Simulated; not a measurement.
# InAs: Y on a In site

Aim: put Y on a In site into a supercell of InAs, relax it, and see where its spin, its levels and any extra charge sit.

The COD entry's cell or inner coordinates are ideal or old and differ from later refinements, so a difference from it is no clean test against experiment.

Program: an electronic-structure code. Level of theory: DFT PBE, scalar-relativistic, plane waves, PAW. These are calculated values, not measurements.

## 1. Starting point

Symmetry: F-43m, No. 216, cubic system. The conventional cell has a = 6.036 Å, b = 6.036 Å, c = 6.036 Å, α = 90.00°, β = 90.00°, γ = 90.00°. In (site symmetry -43m) has 4 As at 2.61 Å as nearest neighbours. Around As (site symmetry -43m) lie 4 In at 2.61 Å.

As a file:

```
In As
1.0
     0.00000    9.05400    9.05400
     9.05400    0.00000    9.05400
     9.05400    9.05400    0.00000
In As
27 27
Cartesian
  0.0000 0.0000 0.0000
  3.0180 3.0180 0.0000
  6.0360 6.0360 0.0000
  3.0180 0.0000 3.0180
  6.0360 3.0180 3.0180
  9.0540 6.0360 3.0180
  6.0360 0.0000 6.0360
  9.0540 3.0180 6.0360
  12.0720 6.0360 6.0360
  0.0000 3.0180 3.0180
  3.0180 6.0360 3.0180
  6.0360 9.0540 3.0180
  3.0180 3.0180 6.0360
  6.0360 6.0360 6.0360
  9.0540 9.0540 6.0360
  6.0360 3.0180 9.0540
  9.0540 6.0360 9.0540
  12.0720 9.0540 9.0540
  0.0000 6.0360 6.0360
  3.0180 9.0540 6.0360
  6.0360 12.0720 6.0360
  3.0180 6.0360 9.0540
  6.0360 9.0540 9.0540
  9.0540 12.0720 9.0540
  6.0360 6.0360 12.0720
  9.0540 9.0540 12.0720
  12.0720 12.0720 12.0720
  1.5090 1.5090 1.5090
  4.5270 4.5270 1.5090
  7.5450 7.5450 1.5090
  4.5270 1.5090 4.5270
  7.5450 4.5270 4.5270
  10.5630 7.5450 4.5270
  7.5450 1.5090 7.5450
  10.5630 4.5270 7.5450
  13.5810 7.5450 7.5450
  1.5090 4.5270 4.5270
  4.5270 7.5450 4.5270
  7.5450 10.5630 4.5270
  4.5270 4.5270 7.5450
  7.5450 7.5450 7.5450
  10.5630 10.5630 7.5450
  7.5450 4.5270 10.5630
  10.5630 7.5450 10.5630
  13.5810 10.5630 10.5630
  1.5090 7.5450 7.5450
  4.5270 10.5630 7.5450
  7.5450 13.5810 7.5450
  4.5270 7.5450 10.5630
  7.5450 10.5630 10.5630
  10.5630 13.5810 10.5630
  7.5450 7.5450 13.5810
  10.5630 10.5630 13.5810
  13.5810 13.5810 13.5810
```

The runs take a perfect supercell of 54 atoms; the defect goes to fractional position (0.000, 0.000, 0.000).

## 2. The perfect supercell

input.yaml

```yaml
crystal:
  lattice:
    - [0.0, 9.054, 9.054]
    - [9.054, 0.0, 9.054]
    - [9.054, 9.054, 0.0]
  atoms:
    - { symbol: In, position: [0.0, 0.0, 0.0] }
    - { symbol: In, position: [0.0, 0.0, 0.333333] }
    - { symbol: In, position: [0.0, 0.0, 0.666667] }
    - { symbol: In, position: [0.0, 0.333333, 0.0] }
    - { symbol: In, position: [0.0, 0.333333, 0.333333] }
    - { symbol: In, position: [0.0, 0.333333, 0.666667] }
    - { symbol: In, position: [0.0, 0.666667, 0.0] }
    - { symbol: In, position: [0.0, 0.666667, 0.333333] }
    - { symbol: In, position: [0.0, 0.666667, 0.666667] }
    - { symbol: In, position: [0.333333, 0.0, 0.0] }
    - { symbol: In, position: [0.333333, 0.0, 0.333333] }
    - { symbol: In, position: [0.333333, 0.0, 0.666667] }
    - { symbol: In, position: [0.333333, 0.333333, 0.0] }
    - { symbol: In, position: [0.333333, 0.333333, 0.333333] }
    - { symbol: In, position: [0.333333, 0.333333, 0.666667] }
    - { symbol: In, position: [0.333333, 0.666667, 0.0] }
    - { symbol: In, position: [0.333333, 0.666667, 0.333333] }
    - { symbol: In, position: [0.333333, 0.666667, 0.666667] }
    - { symbol: In, position: [0.666667, 0.0, 0.0] }
    - { symbol: In, position: [0.666667, 0.0, 0.333333] }
    - { symbol: In, position: [0.666667, 0.0, 0.666667] }
    - { symbol: In, position: [0.666667, 0.333333, 0.0] }
    - { symbol: In, position: [0.666667, 0.333333, 0.333333] }
    - { symbol: In, position: [0.666667, 0.333333, 0.666667] }
    - { symbol: In, position: [0.666667, 0.666667, 0.0] }
    - { symbol: In, position: [0.666667, 0.666667, 0.333333] }
    - { symbol: In, position: [0.666667, 0.666667, 0.666667] }
    - { symbol: As, position: [0.083333, 0.083333, 0.083333] }
    - { symbol: As, position: [0.083333, 0.083333, 0.416667] }
    - { symbol: As, position: [0.083333, 0.083333, 0.75] }
    - { symbol: As, position: [0.083333, 0.416667, 0.083333] }
    - { symbol: As, position: [0.083333, 0.416667, 0.416667] }
    - { symbol: As, position: [0.083333, 0.416667, 0.75] }
    - { symbol: As, position: [0.083333, 0.75, 0.083333] }
    - { symbol: As, position: [0.083333, 0.75, 0.416667] }
    - { symbol: As, position: [0.083333, 0.75, 0.75] }
    - { symbol: As, position: [0.416667, 0.083333, 0.083333] }
    - { symbol: As, position: [0.416667, 0.083333, 0.416667] }
    - { symbol: As, position: [0.416667, 0.083333, 0.75] }
    - { symbol: As, position: [0.416667, 0.416667, 0.083333] }
    - { symbol: As, position: [0.416667, 0.416667, 0.416667] }
    - { symbol: As, position: [0.416667, 0.416667, 0.75] }
    - { symbol: As, position: [0.416667, 0.75, 0.083333] }
    - { symbol: As, position: [0.416667, 0.75, 0.416667] }
    - { symbol: As, position: [0.416667, 0.75, 0.75] }
    - { symbol: As, position: [0.75, 0.083333, 0.083333] }
    - { symbol: As, position: [0.75, 0.083333, 0.416667] }
    - { symbol: As, position: [0.75, 0.083333, 0.75] }
    - { symbol: As, position: [0.75, 0.416667, 0.083333] }
    - { symbol: As, position: [0.75, 0.416667, 0.416667] }
    - { symbol: As, position: [0.75, 0.416667, 0.75] }
    - { symbol: As, position: [0.75, 0.75, 0.083333] }
    - { symbol: As, position: [0.75, 0.75, 0.416667] }
    - { symbol: As, position: [0.75, 0.75, 0.75] }
basis:
  ecutwfc: 420
  fft_grid_basis: typed
kpoints:
  mp_grid: { grid: [1, 1, 1] }
hamiltonian:
  xc: pbe
  pseudopotentials: { kind: paw }
scf:
  occupations: { method: gaussian, width: 0.05 }
output:
  forces: true
  stress: false
  eigenvalues: true
  bader: false
  write_density: true
  volumetric_format: npy
```

Started as:

```bash
$ dft run input.yaml --threads 8 --pin off --max-ram 16384MiB --backend cpu --events-out ev --progress --plain --runs-dir out
```

What it wrote (excerpt; [...] marks lines left out):

```text
Warning: the atoms were moved onto the symmetric positions of the space group found under crystal.symmetry.tolerance 1.0e-5 (fractional; no operation is sought that the atoms, as they stand in a round, miss by more than twice it, and no atom is moved by as much as it), and the run uses [...]
Warning: RAYON_NUM_THREADS=8 ignored (pool sized by the plan → 8); use --threads N
[...]
Pseudopotentials: kind: paw
Pseudopotential: In, paw, valence charge 13, recommended cutoff 420 eV (normal), In.paw
Pseudopotential: As, paw, valence charge 15, recommended cutoff 420 eV (normal), As.paw
Functional definition: PBE
[...]
Crystal: 54 atoms, lattice volume = 1484.402 Å³
Basis set: ecut = 420 eV, 29003 PW (Γ), exchange–correlation on 180×180×180 points (8 copies of the dense FFT grid, shifted against one another)
[...]
SCF iter   7: F=-282256.794206 eV  HF=-282256.794206 eV  |F-HF|=3.31e-8  |Δ(HF+E_count)|=   3.14e-7  Δρ=1.22e-6  dr2=2.08e-8  ethr=1.32e-11  ⟨swp⟩=15.0  Hψ=2705  notcnv=0
[...]
SCF converged after 7 iterations
Free energy (F): -282256.794206 eV
[...]
E sigma→0 (E₀):  -282256.755640 eV
Entropy (-TS):   -0.077131 eV (-1.428 meV/atom)
Fermi energy:    8.037832 eV
[...]
--- Forces (eV/Å), atoms counted from 1 ---
  atom   1  In     0.00000000     0.00000000    -0.00000000
  atom   2  In     0.00000000     0.00000000    -0.00000000
  atom   3  In     0.00000000     0.00000000    -0.00000000
  atom   4  In     0.00000000     0.00000000    -0.00000000
  atom   5  In     0.00000000     0.00000000    -0.00000000
  atom   6  In     0.00000000     0.00000000    -0.00000000
  atom   7  In     0.00000000     0.00000000    -0.00000000
  atom   8  In     0.00000000     0.00000000    -0.00000000
[...]
--- Band table (eV) ---
[...]
```

Wall time 3.1 s (8 threads of AMD EPYC 9R45 (Zen 5), shared host); peak memory 2.3 GiB.

## 3. Relaxing the defect cell

Atoms within 3.2 Å of the site are nudged at random by about 0.03 Å and given small starting moments, so that symmetry and spin can break.

Changes to input.yaml since step 2:

```diff
@@ -6,3 +6,3 @@
   atoms:
-    - { symbol: In, position: [0.0, 0.0, 0.0] }
+    - { symbol: "Y", position: [-0.0017562771, 0.0004482487, 0.0013956746], spin: 0.5 }
     - { symbol: In, position: [0.0, 0.0, 0.333333] }
@@ -33,5 +33,5 @@
     - { symbol: In, position: [0.666667, 0.666667, 0.666667] }
-    - { symbol: As, position: [0.083333, 0.083333, 0.083333] }
+    - { symbol: As, position: [0.0853992639, 0.0792326238, 0.0881335923], spin: 0.5 }
     - { symbol: As, position: [0.083333, 0.083333, 0.416667] }
-    - { symbol: As, position: [0.083333, 0.083333, 0.75] }
+    - { symbol: As, position: [0.0857107716, 0.083146755, 0.7492345476], spin: 0.5 }
     - { symbol: As, position: [0.083333, 0.416667, 0.083333] }
@@ -39,3 +39,3 @@
     - { symbol: As, position: [0.083333, 0.416667, 0.75] }
-    - { symbol: As, position: [0.083333, 0.75, 0.083333] }
+    - { symbol: As, position: [0.0840126391, 0.7510406118, 0.0777433089], spin: 0.5 }
     - { symbol: As, position: [0.083333, 0.75, 0.416667] }
@@ -51,3 +51,3 @@
     - { symbol: As, position: [0.416667, 0.75, 0.75] }
-    - { symbol: As, position: [0.75, 0.083333, 0.083333] }
+    - { symbol: As, position: [0.7505986768, 0.0838529187, 0.0802508762], spin: 0.5 }
     - { symbol: As, position: [0.75, 0.083333, 0.416667] }
@@ -60,2 +60,4 @@
     - { symbol: As, position: [0.75, 0.75, 0.75] }
+magnetization:
+  spin_polarized: true
 basis:
@@ -73,5 +75,10 @@
   stress: false
-  eigenvalues: true
+  eigenvalues: false
   bader: false
-  write_density: true
+  write_density: false
   volumetric_format: npy
+  populations: true
+relax:
+  adjacent_minimum: "off"
+  max_steps: 25
+  f_tol: 0.05
```

Started as:

```bash
$ dft run input.yaml --threads 8 --pin off --max-ram 16384MiB --backend cpu --events-out ev --progress --plain --runs-dir out
```

What it wrote:

```text
settings of this run that can trade accuracy for cost: output.eigenvalues: false. Do not mix this run's numbers with those of runs without the same settings; the input reference describes each key
Warning: RAYON_NUM_THREADS=8 ignored (pool sized by the plan → 8); use --threads N
Engine: dft, x86_64-unknown-linux-gnu
[... 1 set-up line as earlier in the session ...]
Pseudopotential: Y, paw, valence charge 11, recommended cutoff 420 eV (normal), Y.paw
[... 3 set-up lines as earlier in the session ...]
  parameter kappa = 0.804
  parameter beta = 0.06672455060314922
  exchange = pbe_x(kappa = kappa, mu = beta*pi^2/3)
  correlation = pbe_c(beta = beta)
Crystal: 54 atoms, lattice volume = 1484.402 Å³
Basis set: ecut = 420 eV, 29003 PW (Γ), exchange–correlation on 180×180×180 points (8 copies of the dense FFT grid, shifted against one another)
Bands: 454, of which v1, the nominal top of the filled ones, is band 377 counted from 1 (376 counted from 0)
Symmetry: 1 space group operations
Space group: P1 (ITA 1), of the structure as read, at distance tolerance 1.1e-4 Å
Magnetic group: BNS 1.1 (UNI 1), of the structure as read, at distance tolerance 1.1e-4 Å
k-points: 1
Non-local potential: Y, projectors of the file, l = 0: 3, l = 1: 2, l = 2: 2, l = 3: 1
Non-local potential: In, projectors of the file, l = 0: 2, l = 1: 2, l = 2: 2, l = 3: 2
Non-local potential: As, projectors of the file, l = 0: 2, l = 1: 2, l = 2: 3, l = 3: 1
PAW form: soft (Blöchl's): semilocal exchange-correlation on the pseudo side does not see the compensation charge
PAW one-centre angular grid: Y, 590 points (default); XC on 64 Gauss nodes
PAW one-centre angular grid: In, 590 points (default); XC on 64 Gauss nodes
PAW one-centre angular grid: As, 590 points (default); XC on 64 Gauss nodes
Initial density: superposition of atomic densities (chi_scale 0.1, normalization cell, long waves kept (reshape's long-wave potential 0.16 eV rms))
Starting moments: Σ|m| = 2.5 μB on 5 of 54 sites
Initial wavefunctions: pseudopotential atomic-orbital guess
Functional: x = pbe(κ = 0.804, μ = 0.2195149727645171), c = pbe(β = 0.06672455060314922)
SCF iter   1: F=—  HF=-280511.242183 eV  |F-HF|=—  |Δ(HF+E_count)|=         —  Δρ=1.96e-2 (↑1.83e-2 ↓1.96e-2)  dr2=4.90e1  dr2_m=9.28e-2  M=0.148 μB ∫|m|=0.704 μB  β_m=0.30  ethr=3.10e-3  ⟨swp⟩=6.0  Hψ=3155  notcnv=0  defer=36
Mixer restart at iter 1: flushing history
preconditioner: auto → Resta (q_TF=auto, 2.437 Å⁻¹)  ε∞=3.5  [insulator: Δε(μ)=0.114 eV  Ē_g=13.192 eV  σ=0.050 eV  W_gap=0.88  n_scr=338 (ndim 8)  ℏωp=21.0 eV  f_vac=0.005  D(μ)=10.61/eV (n_scr^D=26)  ε∞_Penn≈3.5]
spin=Collinear: Resta preconditioning applied to the charge; magnetization (m = ρ↑ − ρ↓) channel mixes plain (no charge-response kernel on spin).
SCF iter   2: F=—  HF=-280508.296742 eV  |F-HF|=—  |Δ(HF+E_count)|=    2.95e0  Δρ=1.36e-2 (↑1.28e-2 ↓1.36e-2)  dr2=1.75e1  dr2_m=4.85e-2  M=0.650 μB ∫|m|=0.846 μB  β_m=0.52  ethr=3.10e-3  ⟨swp⟩=2.0  Hψ=1064  notcnv=0  defer=134
preconditioner: auto → Kerker (q_TF=auto, 2.437 Å⁻¹)  [metal: Δε(μ)=0.035 eV  Ē_g=13.443 eV  σ=0.050 eV  W_gap=0.36  n_scr=338 (ndim 8)  ℏωp=21.0 eV  f_vac=0.013  D(μ)=47.06/eV (n_scr^D=330)]
spin=Collinear: Kerker preconditioning applied to the charge; magnetization (m = ρ↑ − ρ↓) channel mixes plain (no charge-response kernel on spin).
SCF iter   3: F=—  HF=-280509.131362 eV  |F-HF|=—  |Δ(HF+E_count)|=   8.35e-1  Δρ=4.85e-3 (↑4.74e-3 ↓4.85e-3)  dr2=2.31e0  dr2_m=5.72e-3  M=0.692 μB ∫|m|=0.797 μB  β_m=0.76  ethr=2.33e-3  ⟨swp⟩=3.0  Hψ=1116  notcnv=0  defer=134
SCF iter   4: F=—  HF=-280509.227812 eV  |F-HF|=—  |Δ(HF+E_count)|=   9.65e-2  Δρ=1.66e-3 (↑1.63e-3 ↓1.66e-3)  dr2=4.65e-1  dr2_m=1.40e-4  M=0.501 μB ∫|m|=0.558 μB  β_m=0.77  ethr=3.06e-4  ⟨swp⟩=2.0  Hψ=1200  notcnv=0  defer=138
[... 126 lines left out ...]
    - { symbol: In, position: [0.667142457409443, 0.6667182408419551, 0.6657586715023667] }
    - { symbol: As, position: [0.08648841928748692, 0.08554766583350905, 0.0869622246634109] }
    - { symbol: As, position: [0.08285681934739791, 0.08266181942449485, 0.4184481679268881] }
    - { symbol: As, position: [0.0861655777482324, 0.08590078656351995, 0.74253789550675] }
    - { symbol: As, position: [0.08268684326757816, 0.41659542520790327, 0.08288233535406944] }
    - { symbol: As, position: [0.08282025038309038, 0.41787506645941297, 0.416563755065348] }
    - { symbol: As, position: [0.08342372870527037, 0.4159604974275647, 0.7499123073874439] }
    - { symbol: As, position: [0.08597509598832154, 0.7427389723159225, 0.08499565441155843] }
    - { symbol: As, position: [0.08338332713241103, 0.750419788397035, 0.4163130435297232] }
    - { symbol: As, position: [0.0832002406273884, 0.7495622429028046, 0.7505318696747381] }
    - { symbol: As, position: [0.417222275107212, 0.08259072080030164, 0.0829639353183956] }
    - { symbol: As, position: [0.4175080620753331, 0.08297251190153973, 0.4169308567538254] }
    - { symbol: As, position: [0.4166889442660825, 0.08308662249669099, 0.7499345406043095] }
    - { symbol: As, position: [0.416814247810223, 0.4175138072776413, 0.08254381921728143] }
    - { symbol: As, position: [0.4165938056754295, 0.4166694523749891, 0.4164110586774214] }
    - { symbol: As, position: [0.41657795156374733, 0.4164851612626994, 0.7502210234110783] }
    - { symbol: As, position: [0.4166732773136118, 0.7500031606153036, 0.08304078920021674] }
    - { symbol: As, position: [0.4165581734931645, 0.750216572014824, 0.41666384894486796] }
    - { symbol: As, position: [0.41678820090514923, 0.7501687676135195, 0.7497890791785635] }
    - { symbol: As, position: [0.7416720037489593, 0.0863391192918444, 0.08563935031111031] }
    - { symbol: As, position: [0.7504624410462404, 0.08326119522005493, 0.41642003435707603] }
    - { symbol: As, position: [0.7500783320447666, 0.0830245409252674, 0.7503939767381056] }
    - { symbol: As, position: [0.750050749255025, 0.41601343745098823, 0.08323614518350242] }
    - { symbol: As, position: [0.7503273039895075, 0.4164602999768101, 0.41659114183732093] }
    - { symbol: As, position: [0.7502330941635194, 0.41651702588018424, 0.7498055071256479] }
    - { symbol: As, position: [0.7502261049359455, 0.7497185565320679, 0.0831237103178315] }
    - { symbol: As, position: [0.7504240079121909, 0.750406105054948, 0.4156809517426825] }
    - { symbol: As, position: [0.7501869239684876, 0.7498356450060552, 0.7497949284719648] }
--- Löwdin populations: 54 sites ---
  site symbol       q [e]    m [muB]
     0      Y     10.2765     0.0006
     1     In     12.6771    -0.0000
     2     In     12.6772    -0.0000
     3     In     12.6776    -0.0000
     4     In     12.6632     0.0000
     5     In     12.6769    -0.0000
     6     In     12.6767    -0.0000
     7     In     12.6771    -0.0000
     8     In     12.6627    -0.0000
     9     In     12.6773    -0.0000
    10     In     12.6631     0.0000
    11     In     12.6768    -0.0000
    12     In     12.6631     0.0000
    13     In     12.6632     0.0000
    14     In     12.6665     0.0000
    15     In     12.6768    -0.0000
    16     In     12.6665     0.0000
    17     In     12.6666     0.0000
    18     In     12.6771    -0.0000
    19     In     12.6773    -0.0000
    20     In     12.6625    -0.0000
    21     In     12.6770    -0.0000
    22     In     12.6665     0.0000
    23     In     12.6665     0.0000
    24     In     12.6625    -0.0000
    25     In     12.6665     0.0000
    26     In     12.6627    -0.0000
    27     As     15.3795     0.0005
    28     As     15.2875     0.0009
    29     As     15.3785     0.0005
    30     As     15.2875     0.0009
    31     As     15.2878     0.0009
    32     As     15.2989     0.0012
    33     As     15.3785     0.0005
    34     As     15.2989     0.0012
    35     As     15.2989     0.0012
    36     As     15.2873     0.0009
    37     As     15.2876     0.0009
    38     As     15.2989     0.0012
    39     As     15.2876     0.0009
    40     As     15.2958     0.0014
    41     As     15.2957     0.0014
    42     As     15.2989     0.0012
    43     As     15.2957     0.0014
    44     As     15.2989     0.0012
    45     As     15.3793     0.0005
    46     As     15.2990     0.0012
    47     As     15.2989     0.0012
    48     As     15.2990     0.0012
    49     As     15.2958     0.0014
    50     As     15.2990     0.0012
    51     As     15.2989     0.0012
    52     As     15.2989     0.0012
    53     As     15.2957     0.0014
  spilling = 0.001312 (of n_electrons = 754.000000)
settings of this run that can trade accuracy for cost: output.eigenvalues: false. Do not mix this run's numbers with those of runs without the same settings; the input reference describes each key
```

Run time: 22 s. Hardware: 8 threads of AMD EPYC 9R45 (Zen 5), shared host; peak memory 3.9 GiB.

```
step  energy from step 1 (eV)  largest force component (eV/Å)
   1                    0.000                           0.827
   2                   -0.047                           0.598
   3                   -0.189                           0.040
   4                   -0.189                           0.040
```

(Part 1 of 4 ends here.)
